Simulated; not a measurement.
# KEu3 under changes of volume

One of the cells (50.955 Å³/atom); the others are scaled copies at fixed shape and fractional positions:

```
Eu K
1.0
     5.88504    0.00000    0.00000
     0.00000    5.88504    0.00000
     0.00000    0.00000    5.88504
Eu K
3 1
Cartesian
  2.9425 2.9425 0.0000
  2.9425 0.0000 2.9425
  0.0000 2.9425 2.9425
  0.0000 0.0000 0.0000
```

The cell comes from a database or a generator and needn't be the stable form of this composition.

* Program: an electronic-structure code
* Functional: PBE
* Potentials or basis: built-in PAW
* Cutoff: 420 eV (not typed: the program's choice for these potentials)
* k mesh: 5 × 5 × 5
* Occupations: fermi-dirac, width 0.05 eV
* Spin: collinear spin, ferromagnetic start
* Starting moments: [7.0, 7.0, 7.0, 0.0] μB

```tsv
volume (Å³/atom)	energy over the lowest point (meV/atom)	pressure (GPa)	moment (μB per cell)
47.898	1.08	0.3	22.58
48.917	0.00	0.1	22.54
49.936	0.11	-0.1	22.51
50.955	1.29	-0.3	22.48
51.974	3.45	-0.4	22.45
52.993	?	?	?
54.012	10.41	-0.7	22.42
```

Question: What does the run at 52.993 Å³/atom give?

Answer: Energy over the lowest point 6.51 meV/atom; pressure -0.6 GPa; moment 22.43 μB per cell.

Worked out: A Birch-Murnaghan fit of order 3 (a polynomial in V^(-2/3)) to the other rows has its minimum at 49.33 Å³/atom with B0 = V·E''(V) = 8.6 GPa and B' = 3.3. It gives 6.52 meV/atom at 52.993 Å³/atom, against the run's 6.51, and -dE/dV = -0.5 GPa, against -0.6. A parabola through the other rows of the moment, of slope -0.017 μB per Å³/atom there, gives 22.43 μB, against the run's 22.43.

Energies are extrapolated to zero smearing.

Caveats: without U or exact exchange the f levels are misplaced, which can close gaps and shift moments and volumes.

Timing: 7 timed runs behind this (PBE single point; inputs of 4 atoms) needed 14 to 17 s of wall time each (median 15 s), on 2 threads of Arm Neoverse V1. Launch command: `dft run input.yaml --threads 2 --pin off --max-ram 5120MiB --backend cpu --events-out ev --progress --plain --runs-dir out`. The hosts were shared, and the program was a development build.
